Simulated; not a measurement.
# Molecular dynamics of CsPH2O4

Input:

```yaml
accuracy: low
crystal:
  lattice:
    - [-4.883, -6.372, 0.0]
    - [4.883, -6.372, 0.0]
    - [-2.407629, 0.0, 7.530482]
  atoms:
    - { symbol: Cs, position: [0.64078, 0.60922, 0.73529] }
    - { symbol: Cs, position: [0.35922, 0.39078, 0.26471] }
    - { symbol: H, position: [0.985, 0.765, 0.639] }
    - { symbol: H, position: [0.015, 0.235, 0.361] }
    - { symbol: H, position: [0.0, 0.5, 0.0] }
    - { symbol: H, position: [0.25, 0.75, 0.0] }
    - { symbol: P, position: [0.1459, 0.6171, 0.76099] }
    - { symbol: P, position: [0.8671, 0.3959, 0.23901] }
    - { symbol: O, position: [0.30095, 0.45465, 0.6763] }
    - { symbol: O, position: [0.70465, 0.55095, 0.3237] }
    - { symbol: O, position: [0.0712, 0.6818, 0.6058] }
    - { symbol: O, position: [0.9318, 0.3212, 0.3942] }
    - { symbol: O, position: [0.17135, 0.77065, 0.876] }
    - { symbol: O, position: [0.02065, 0.42135, 0.124] }
    - { symbol: O, position: [0.9895, 0.5565, 0.864] }
    - { symbol: O, position: [0.8065, 0.2395, 0.136] }
    - { symbol: Cs, position: [0.14078, 0.10922, 0.73529] }
    - { symbol: Cs, position: [0.85922, 0.89078, 0.26471] }
    - { symbol: H, position: [0.485, 0.265, 0.639] }
    - { symbol: H, position: [0.515, 0.735, 0.361] }
    - { symbol: H, position: [0.5, 0.0, 0.0] }
    - { symbol: H, position: [0.75, 0.25, 0.0] }
    - { symbol: P, position: [0.6459, 0.1171, 0.76099] }
    - { symbol: P, position: [0.3671, 0.8959, 0.23901] }
    - { symbol: O, position: [0.80095, 0.95465, 0.6763] }
    - { symbol: O, position: [0.20465, 0.05095, 0.3237] }
    - { symbol: O, position: [0.5712, 0.1818, 0.6058] }
    - { symbol: O, position: [0.4318, 0.8212, 0.3942] }
    - { symbol: O, position: [0.67135, 0.27065, 0.876] }
    - { symbol: O, position: [0.52065, 0.92135, 0.124] }
    - { symbol: O, position: [0.4895, 0.0565, 0.864] }
    - { symbol: O, position: [0.3065, 0.7395, 0.136] }
basis:
  ecutwfc: 420.0
kpoints:
  mp_grid: { grid: [2, 2, 2] }
hamiltonian:
  xc: pbe
scf:
  occupations: { method: fermi_dirac, width: 0.05 }
  lower_state_search: "off"
md:
  timestep: 0.5
  n_steps: 120
  ensemble: nvt_langevin
  temperature: 1200.0
  initial_velocities: maxwell_boltzmann
  seed: 572571
  friction: 0.05
```

Launched with:

```bash
$ dft run input.yaml --threads 2 --pin off --max-ram 5120MiB --backend cpu --events-out ev --progress --plain --runs-dir out
```

It starts from an unrelaxed structure (largest force component 17.05 eV/Å).

Output, in part (step lines):

```
md step     0: t =     0.00 fs  T =  1162.5 K  F+E_penalty+E_count = -34923.40289590 eV  E_kin = 4.808472 eV  (8 SCF iters)
md step     1: t =     0.50 fs  T =  1382.7 K  F+E_penalty+E_count = -34924.91026451 eV  E_kin = 5.719144 eV  (8 SCF iters)
md step     2: t =     1.00 fs  T =  1910.5 K  F+E_penalty+E_count = -34927.25340283 eV  E_kin = 7.902597 eV  (9 SCF iters)
md step     3: t =     1.50 fs  T =  2118.5 K  F+E_penalty+E_count = -34928.64808664 eV  E_kin = 8.762694 eV  (9 SCF iters)
md step     4: t =     2.00 fs  T =  2003.9 K  F+E_penalty+E_count = -34928.91943562 eV  E_kin = 8.288940 eV  (9 SCF iters)
md step     5: t =     2.50 fs  T =  1938.1 K  F+E_penalty+E_count = -34928.59502826 eV  E_kin = 8.016584 eV  (7 SCF iters)
md step     6: t =     3.00 fs  T =  1766.9 K  F+E_penalty+E_count = -34928.07800160 eV  E_kin = 7.308379 eV  (7 SCF iters)
md step     7: t =     3.50 fs  T =  1590.6 K  F+E_penalty+E_count = -34927.58418454 eV  E_kin = 6.579368 eV  (7 SCF iters)
[... lines left out ...]
md step   120: t =    60.00 fs  T =  1166.1 K  F+E_penalty+E_count = -34926.40996814 eV  E_kin = 4.823515 eV  (8 SCF iters)
```

The steps, from the saved trajectory:

| time (fs) | T (K) | potential energy less start (eV) |
| --- | --- | --- |
| 0 | 1162 | 0.000 |
| 2 | 2004 | -5.517 |
| 4 | 1472 | -3.809 |
| 6 | 1375 | -3.249 |
| 8 | 1370 | -3.065 |
| 10 | 1215 | -2.655 |
| 12 | 1341 | -3.185 |
| 14 | 1127 | -2.859 |
| 16 | 917 | -2.379 |
| 18 | 704 | -2.012 |
| 20 | 965 | -2.563 |
| 22 | 1098 | -3.388 |
| 24 | 1246 | -3.251 |
| 26 | 1233 | -3.023 |
| 28 | 983 | -2.267 |
| 30 | 1141 | -2.278 |
| 32 | 1161 | -2.457 |
| 34 | 1410 | -3.029 |
| 36 | 1442 | -3.103 |
| 38 | 1355 | -2.972 |
| 40 | 1118 | -2.431 |
| 42 | 1177 | -2.718 |
| 44 | 1388 | -2.824 |
| 46 | 1428 | -3.210 |
| 48 | 1385 | -3.315 |
| 50 | 1441 | -3.647 |
| 52 | 1450 | -3.644 |
| 54 | 1109 | -2.882 |
| 56 | 1202 | -3.490 |
| 58 | 1117 | -2.999 |
| 60 | 1166 | -3.007 |

The run went to its last step. A run of 0.06 ps of so small a system gives no equilibrium averages. Limits of this set-up: low accuracy level.

Mean squared displacements from the first frame to the last, about the centre of mass: Cs 0.03 Å², H 0.13 Å², P 0.02 Å², O 0.07 Å².

Last frame:

```xyz
32
Lattice="-4.8830 -6.3720 0.0000 4.8830 -6.3720 0.0000 -2.4076 0.0000 7.5305" Properties=species:S:1:pos:R:3
Cs -1.971 -7.950 5.610
Cs -0.335 -4.925 2.093
H -2.387 -11.149 4.581
H 0.252 -1.762 2.661
H 2.566 -3.554 -0.274
H 2.551 -6.194 0.395
P 0.447 -4.927 5.676
P -2.712 -8.095 1.870
O -0.869 -4.860 5.018
O -1.392 -8.177 2.640
O 1.345 -4.720 4.311
O -3.826 -7.730 2.842
O 1.066 -6.121 6.518
O 1.920 -2.992 1.048
O -4.020 -10.001 6.595
O -2.805 -6.614 1.154
Cs -1.815 -1.583 5.375
Cs -0.553 -11.256 1.870
H -2.514 -4.777 4.876
H -0.015 -8.230 2.711
H -2.065 -3.274 -0.179
H -2.202 -6.185 0.442
P -4.452 -4.683 5.707
P 2.031 -7.998 1.812
O -0.922 -10.913 5.175
O -1.415 -1.524 2.693
O -3.432 -4.507 4.465
O 0.851 -7.885 2.851
O -3.791 -5.833 6.581
O 1.743 -9.311 1.100
O -4.105 -3.309 6.464
O 1.920 -6.607 1.043
```

Time of the run: 22 min on 2 threads of Arm Neoverse V1, with other jobs on the host, peak memory 1.3 GiB.
